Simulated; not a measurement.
# AlAs (triplet): the correlation ladder at distance Al1–As2 = 2.111 Å, cc-pVDZ, part 2 of 2

Gaussian basis; cc-pVDZ, core rule «outside noble gas», up to 19 orbitals frozen.

## Step 11: CASSCF and MRCISD+Q, 4 electrons in 4 orbitals

File in.yaml:

```yaml
crystal:
  periodic: [false, false, false]
  atoms:
    - {symbol: Al, position_ang: [0.000000, 0.000000, 0.000000]}
    - {symbol: As, position_ang: [0.000000, 0.000000, 2.111000]}
basis:
  gaussian: {orbitals: cc-pVDZ}
magnetization: {spin_polarized: false, initial_magnetization: 2}
correlation: {method: fic_mrcisd_q, electrons: outside_noble_gas, active_space: {window: {electrons: 4, orbitals: 4}}}
```

Run with:

```sh
> dft run in.yaml --threads 1 --pin off --events-out ev --progress --plain --max-ram 2560MiB --backend cpu
```

Log (excerpt; [...] marks lines left out):

```text
Functional definition: HF
  name "HF"
  cite "Fock, Z. Phys. 61, 126 (1930) doi:10.1007/BF01340294"
  parent pbe
[...]
511 factors; integrals over basis functions are off by at most 8.2e-4 eV
[...]
mean field -67376.36986646 eV, -2476.0359232485 hartree, gradient 1.9e-6 eV, S^2 2.000000; 7 other end points of the search recorded, 0 dependent functions left out
reference -67376.36986646 eV, -2476.0359232485 hartree; 24, 22 occupied and 21, 23 virtual orbitals, 511 factors
state -67376.74920636 eV, -2476.0498637328 hartree
contracted CI cycle   1: correlation 0.00000000 eV, 0.0000000000 hartree, residual 1.17e1 eV
contracted CI cycle   2: correlation -3.25145411 eV, -0.1194887346 hartree, residual 2.10e0 eV
contracted CI cycle   3: correlation -3.38927622 eV, -0.1245536039 hartree, residual 7.03e-1 eV
contracted CI cycle   4: correlation -3.40689409 eV, -0.1252010485 hartree, residual 2.76e-1 eV
contracted CI cycle   5: correlation -3.40978313 eV, -0.1253072189 hartree, residual 1.15e-1 eV
contracted CI cycle   6: correlation -3.41026368 eV, -0.1253248785 hartree, residual 4.82e-2 eV
contracted CI cycle   7: correlation -3.41035442 eV, -0.1253282134 hartree, residual 2.24e-2 eV
contracted CI cycle   8: correlation -3.41037645 eV, -0.1253290227 hartree, residual 1.18e-2 eV
contracted CI cycle   9: correlation -3.41038152 eV, -0.1253292091 hartree, residual 4.76e-3 eV
contracted CI cycle  10: correlation -3.41038233 eV, -0.1253292390 hartree, residual 1.73e-3 eV
contracted CI cycle  11: correlation -3.41038243 eV, -0.1253292428 hartree, residual 6.08e-4 eV
contracted CI cycle  12: correlation -3.41038244 eV, -0.1253292432 hartree, residual 2.28e-4 eV
state -67376.74920636 eV, -2476.0498637328 hartree; corrected -67380.53192814 eV, -2476.1888761941 hartree
Total energy: -67380.53192814 eV, -2476.1888761941 hartree
```

Wall time 5.5 s (1 thread of AMD EPYC 7R13, shared host).

From the report: 36 determinants; active occupations 1.93, 1.00, 1.00, 0.06.

## Step 12: CASSCF and NEVPT2, 4 electrons in 4 orbitals

in.yaml: that of step 11 with these lines changed.

```diff
@@ -8,2 +8,2 @@
 magnetization: {spin_polarized: false, initial_magnetization: 2}
-correlation: {method: fic_mrcisd_q, electrons: outside_noble_gas, active_space: {window: {electrons: 4, orbitals: 4}}}
+correlation: {method: sc_nevpt2, electrons: outside_noble_gas, active_space: {window: {electrons: 4, orbitals: 4}}}
```

Launched as before.

Log:

```text
Functional definition: HF
  name "HF"
  cite "Fock, Z. Phys. 61, 126 (1930) doi:10.1007/BF01340294"
  parent pbe
  exchange = exact_x
  correlation = 0
511 factors; integrals over basis functions are off by at most 8.2e-4 eV
mean field evaluation 1: about -67375.8912 eV, gradient 7.3e0 eV
mean field evaluation 2: about -67375.8935 eV, gradient 7.3e0 eV
mean field evaluation 4: about -67376.3163 eV, gradient 1.2e0 eV
mean field evaluation 8: about -67376.3697 eV, gradient 7.6e-2 eV
mean field evaluation 16: about -67376.1168 eV, gradient 1.1e0 eV
mean field evaluation 32: about -67376.3250 eV, gradient 1.4e0 eV
mean field -67376.36986646 eV, -2476.0359232485 hartree, gradient 1.9e-6 eV, S^2 2.000000; 7 other end points of the search recorded, 0 dependent functions left out
reference -67376.36986646 eV, -2476.0359232485 hartree; 24, 22 occupied and 21, 23 virtual orbitals, 511 factors
state -67376.74920636 eV, -2476.0498637328 hartree
state -67376.74920636 eV, -2476.0498637328 hartree; corrected -67379.75091162 eV, -2476.1601743664 hartree
Total energy: -67379.75091162 eV, -2476.1601743664 hartree
```

It took 5 s on 1 thread of AMD EPYC 7R13, shared host.

From the report: 36 determinants; active occupations 1.93, 1.00, 1.00, 0.06.

## Step 13: CASSCF and MRCISD+Q, 8 electrons in 8 orbitals

File in.yaml:

```yaml
crystal:
  periodic: [false, false, false]
  atoms:
    - {symbol: Al, position_ang: [0.000000, 0.000000, 0.000000]}
    - {symbol: As, position_ang: [0.000000, 0.000000, 2.111000]}
basis:
  gaussian: {orbitals: cc-pVDZ}
magnetization: {spin_polarized: false, initial_magnetization: 2}
correlation: {method: fic_mrcisd_q, electrons: outside_noble_gas, active_space: {window: {electrons: 8, orbitals: 8}, shells: [{species: Al, l: s, shell: 3}, {species: Al, l: p, shell: 3}, {species: As, l: s, shell: 4}, {species: As, l: p, shell: 4}]}}
```

Launched as before.

Log (excerpt; [...] marks lines left out):

```text
Functional definition: HF
  name "HF"
  cite "Fock, Z. Phys. 61, 126 (1930) doi:10.1007/BF01340294"
  parent pbe
[...]
849 factors; integrals over basis functions are off by at most 1.9e-7 eV
[...]
mean field -67376.36991022 eV, -2476.0359248569 hartree, gradient 1.6e-6 eV, S^2 2.000000; 8 other end points of the search recorded, 0 dependent functions left out
reference -67376.36991022 eV, -2476.0359248569 hartree; 24, 22 occupied and 21, 23 virtual orbitals, 849 factors
state -67377.89071161 eV, -2476.0918132769 hartree
contracted CI cycle   1: correlation 0.00000000 eV, 0.0000000000 hartree, residual 1.03e1 eV
contracted CI cycle   2: correlation -2.45954707 eV, -0.0903866878 hartree, residual 2.16e0 eV
contracted CI cycle   3: correlation -2.56403136 eV, -0.0942264144 hartree, residual 4.65e-1 eV
contracted CI cycle   4: correlation -2.56935112 eV, -0.0944219122 hartree, residual 1.17e-1 eV
contracted CI cycle   5: correlation -2.56967843 eV, -0.0944339407 hartree, residual 2.72e-2 eV
contracted CI cycle   6: correlation -2.56969603 eV, -0.0944345873 hartree, residual 6.55e-3 eV
contracted CI cycle   7: correlation -2.56969703 eV, -0.0944346240 hartree, residual 1.68e-3 eV
contracted CI cycle   8: correlation -2.56969709 eV, -0.0944346263 hartree, residual 4.46e-4 eV
state -67377.89071161 eV, -2476.0918132769 hartree; corrected -67380.64103310 eV, -2476.1928857277 hartree
Total energy: -67380.64103310 eV, -2476.1928857277 hartree
Checks for a lower state left out: starts, orbital_swaps
```

Wall time 6 s (1 thread of AMD EPYC 7R13, shared host).

From the report: 1,216 determinants; active occupations 1.99, 1.95, 1.94, 1.01, 0.99, 0.06, 0.03, 0.03.

## Step 14: CASSCF and NEVPT2, 8 electrons in 8 orbitals

File in.yaml:

```yaml
crystal:
  periodic: [false, false, false]
  atoms:
    - {symbol: Al, position_ang: [0.000000, 0.000000, 0.000000]}
    - {symbol: As, position_ang: [0.000000, 0.000000, 2.111000]}
basis:
  gaussian: {orbitals: cc-pVDZ}
magnetization: {spin_polarized: false, initial_magnetization: 2}
correlation: {method: sc_nevpt2, electrons: outside_noble_gas, active_space: {window: {electrons: 8, orbitals: 8}, shells: [{species: Al, l: s, shell: 3}, {species: Al, l: p, shell: 3}, {species: As, l: s, shell: 4}, {species: As, l: p, shell: 4}]}}
```

Launched as before.

Log (excerpt; [...] marks lines left out):

```text
Functional definition: HF
  name "HF"
  cite "Fock, Z. Phys. 61, 126 (1930) doi:10.1007/BF01340294"
  parent pbe
[...]
849 factors; integrals over basis functions are off by at most 1.9e-7 eV
[...]
mean field -67376.36991022 eV, -2476.0359248569 hartree, gradient 1.6e-6 eV, S^2 2.000000; 8 other end points of the search recorded, 0 dependent functions left out
reference -67376.36991022 eV, -2476.0359248569 hartree; 24, 22 occupied and 21, 23 virtual orbitals, 849 factors
state -67377.89071161 eV, -2476.0918132769 hartree
state -67377.89071161 eV, -2476.0918132769 hartree; corrected -67380.00286169 eV, -2476.1694333608 hartree
Total energy: -67380.00286169 eV, -2476.1694333608 hartree
Checks for a lower state left out: starts, orbital_swaps
```

Wall time 4.7 s (1 thread of AMD EPYC 7R13, shared host).

From the report: 1,216 determinants; active occupations 1.99, 1.95, 1.94, 1.01, 0.99, 0.06, 0.03, 0.03.

## Step 15: Full CI

File in.yaml:

```yaml
crystal:
  periodic: [false, false, false]
  atoms:
    - {symbol: Al, position_ang: [0.000000, 0.000000, 0.000000]}
    - {symbol: As, position_ang: [0.000000, 0.000000, 2.111000]}
basis:
  gaussian: {orbitals: cc-pVDZ}
magnetization: {spin_polarized: false, initial_magnetization: 2}
correlation: {method: fci, electrons: outside_noble_gas}
```

Run with:

```sh
> dft run in.yaml --threads 2 --pin off --events-out ev --progress --plain --max-ram 15360MiB --backend cuda --devices 0, --max-vram 18GiB
```

Log (excerpt; [...] marks lines left out):

```text
Functional definition: HF
  name "HF"
  cite "Fock, Z. Phys. 61, 126 (1930) doi:10.1007/BF01340294"
  parent pbe
[...]
849 factors; integrals over basis functions are off by at most 1.9e-7 eV
[...]
mean field -67376.36991022 eV, -2476.0359248569 hartree, gradient 1.6e-6 eV, S^2 2.000000; 8 other end points of the search recorded, 0 dependent functions left out
[...]
determinant -67376.36991022 eV, -2476.0359248569 hartree, with singles and doubles -67380.40217821 eV, -2476.1841079724 hartree
determinant -67376.13987014 eV, -2476.0274710399 hartree, with singles and doubles -67379.92915596 eV, -2476.1667247251 hartree
determinant -67376.36991022 eV, -2476.0359248569 hartree, with singles and doubles -67380.40346154 eV, -2476.1841551337 hartree
determinant -67376.13987014 eV, -2476.0274710399 hartree, with singles and doubles -67379.92908793 eV, -2476.1667222251 hartree
19 core orbitals not correlated: weight in the atoms' cores, before any rotation towards them, 1.000 or more for the frozen orbitals, at most 0.000 for the correlated occupied ones
reference -67376.36991022 eV, -2476.0359248569 hartree; 5, 3 occupied and 21, 23 virtual orbitals, 849 factors
state -67380.65773623 eV, -2476.1934995562 hartree
Total energy: -67380.65773623 eV, -2476.1934995562 hartree
```

Wall time 10 s (1 × H100 (card shared with other runs) with 2 threads of AMD EPYC 7R13, shared host); peak host memory 0.8 GiB.

From the report: 55,874,896 determinants, symmetry B1.

## Step 16: Full CI in the symmetry of the determinant

in.yaml: that of step 15 with these lines changed.

```diff
@@ -6,3 +6,3 @@
 basis:
-  gaussian: {orbitals: cc-pVDZ}
+  gaussian: {orbitals: cc-pVDZ, occupation: {up: {"A1": 13, "A2": 1, "B1": 5, "B2": 5}, down: {"A1": 12, "A2": 1, "B1": 5, "B2": 4}}}
 magnetization: {spin_polarized: false, initial_magnetization: 2}
```

Same command.

Log (excerpt; [...] marks lines left out):

```text
Functional definition: HF
  name "HF"
  cite "Fock, Z. Phys. 61, 126 (1930) doi:10.1007/BF01340294"
  parent pbe
[...]
849 factors; integrals over basis functions are off by at most 1.9e-7 eV
[...]
mean field -67376.36991022 eV, -2476.0359248569 hartree, gradient 7.9e-6 eV, S^2 2.000000; 0 other end points of the search recorded, 0 dependent functions left out
[...]
19 core orbitals not correlated: weight in the atoms' cores, before any rotation towards them, 1.000 or more for the frozen orbitals, at most 0.000 for the correlated occupied ones
reference -67376.36991022 eV, -2476.0359248569 hartree; 5, 3 occupied and 21, 23 virtual orbitals, 849 factors
state -67380.65773622 eV, -2476.1934995561 hartree
Total energy: -67380.65773622 eV, -2476.1934995561 hartree
```

Run time: 3.6 s. Hardware: 1 × H100 (card shared with other runs) with 2 threads of AMD EPYC 7R13, shared host; peak host memory 0.77 GiB.

From the report: 55,874,896 determinants, symmetry B2.

## Step 17: How many determinants matter

Natural occupations of the FCI state about the gap (report; correlated orbitals 1 to 10): 1.960, 1.901, 1.896, 1.000, 0.980, 0.078, 0.047, 0.030, 0.016, 0.015. The count of effectively unpaired electrons, Σ n²(2 − n)², is 2.12; a single determinant of this spin has 2.

## Step 18: All levels against the top one

The yardstick is full CI for this spin, exact in this basis with these frozen cores. Rows without a time are mean-field rows or come out of runs for another level: lower rungs of the coupled-cluster runs, CASSCF and MRCISD of the multireference runs, or the Hartree-Fock search.

Differences are taken before rounding.

| method | energy from the lowest ROHF (kJ/mol) | from FCI (kJ/mol) | time |
| --- | --- | --- | --- |
| ROHF | 0.0 | +413.7 |  |
| UHF | -15.1 | +398.7 |  |
| RMP2 | -330.7 | +83.0 |  |
| UMP2 | -327.7 | +86.0 |  |
| CISD | -367.8 | +45.9 | 1.9 s |
| RCCSD | -389.2 | +24.5 |  |
| UCCSD | -390.7 | +23.0 |  |
| RCCSD(T) | -408.9 | +4.8 | 7.5 s |
| UCCSD(T) | -409.0 | +4.7 | 13 s |
| BCCD(T) | -408.4 | +5.4 | 7 s |
| RCCSDT | -412.2 | +1.5 |  |
| UCCSDT | -412.7 | +1.0 |  |
| RCCSDT(Q) | -413.6 | +0.2 | 13 s |
| UCCSDT(Q) | -414.2 | -0.5 | 23 s |
| RCCSDTQ | -413.7 | 0.0 | 19 s (GPU) |
| UCCSDTQ | -414.1 | -0.4 | 17 s (GPU) |
| CASSCF pair | -36.6 | +377.1 |  |
| NEVPT2 pair | -326.2 | +87.5 | 5 s |
| MRCISD pair | -365.7 | +48.1 |  |
| MRCISD+Q pair | -401.6 | +12.1 | 5.5 s |
| CASSCF valence | -146.7 | +267.0 |  |
| NEVPT2 valence | -350.5 | +63.2 | 4.7 s |
| MRCISD valence | -394.7 | +19.0 |  |
| MRCISD+Q valence | -412.1 | +1.6 | 6 s |
| FCI | -413.7 | 0 | 10 s (GPU) |

Some runs used a GPU and others CPU threads alone; cost is compared among the CPU runs only.

Among the levels timed on like hardware, those that no quicker one beats, quickest first: CISD (1.9 s, +45.9 kJ/mol); MRCISD+Q pair (5.5 s, +12.1 kJ/mol); MRCISD+Q valence (6 s, +1.6 kJ/mol); RCCSDT(Q) (13 s, +0.2 kJ/mol).

## Step 19: Outcome

This closing draws on all 2 parts.

| quantity | value |
| --- | --- |
| FCI from the ROHF energy | -4.2879 eV |
| RMP2 from FCI | +83.0 kJ/mol |
| UMP2 from FCI | +86.0 kJ/mol |
| RCCSD from FCI | +24.5 kJ/mol |
| RCCSD(T) from FCI | +4.8 kJ/mol |
| UCCSD(T) from FCI | +4.7 kJ/mol |
| RCCSDT(Q) from FCI | +0.2 kJ/mol |
| UCCSDT(Q) from FCI | -0.5 kJ/mol |
| NEVPT2 pair from FCI | +87.5 kJ/mol |
| MRCISD+Q pair from FCI | +12.1 kJ/mol |
| NEVPT2 valence from FCI | +63.2 kJ/mol |
| levels within 1 kcal/mol (43 meV) | RCCSDT, UCCSDT, RCCSDT(Q), UCCSDT(Q), RCCSDTQ, UCCSDTQ, MRCISD+Q valence |
| T1 diagnostic | 0.039 |
| effectively unpaired electrons | 2.12 |

**Reading.** RCCSD(T) misses by +4.8 kJ/mol, 1.2 % of the correlation energy. UCCSDT(Q), UCCSDTQ fall below full CI: unrestricted runs freeze a spin-polarised core, another one than full CI's, and coupled cluster isn't variational. One determinant dominates. Of the multireference levels listed MRCISD+Q valence comes nearest in total energy (+1.6 kJ/mol), which doesn't show that its space is the better one. These misses are within one basis, not against nature; the frozen cores of restricted and unrestricted runs differ, which can shift their rows.

Levels on UHF freeze UHF's core orbitals, full CI those of ROHF, so the U rows can settle a little off it for that reason alone.

With open shells the CI space here admits some higher excitations, so it is larger than plain CISD.

RCCSDT(Q) reaches 0.2 kJ/mol from the reference in 13 s; the quickest level in the cost chart, CISD, takes 1.9 s and misses by 45.9 kJ/mol.
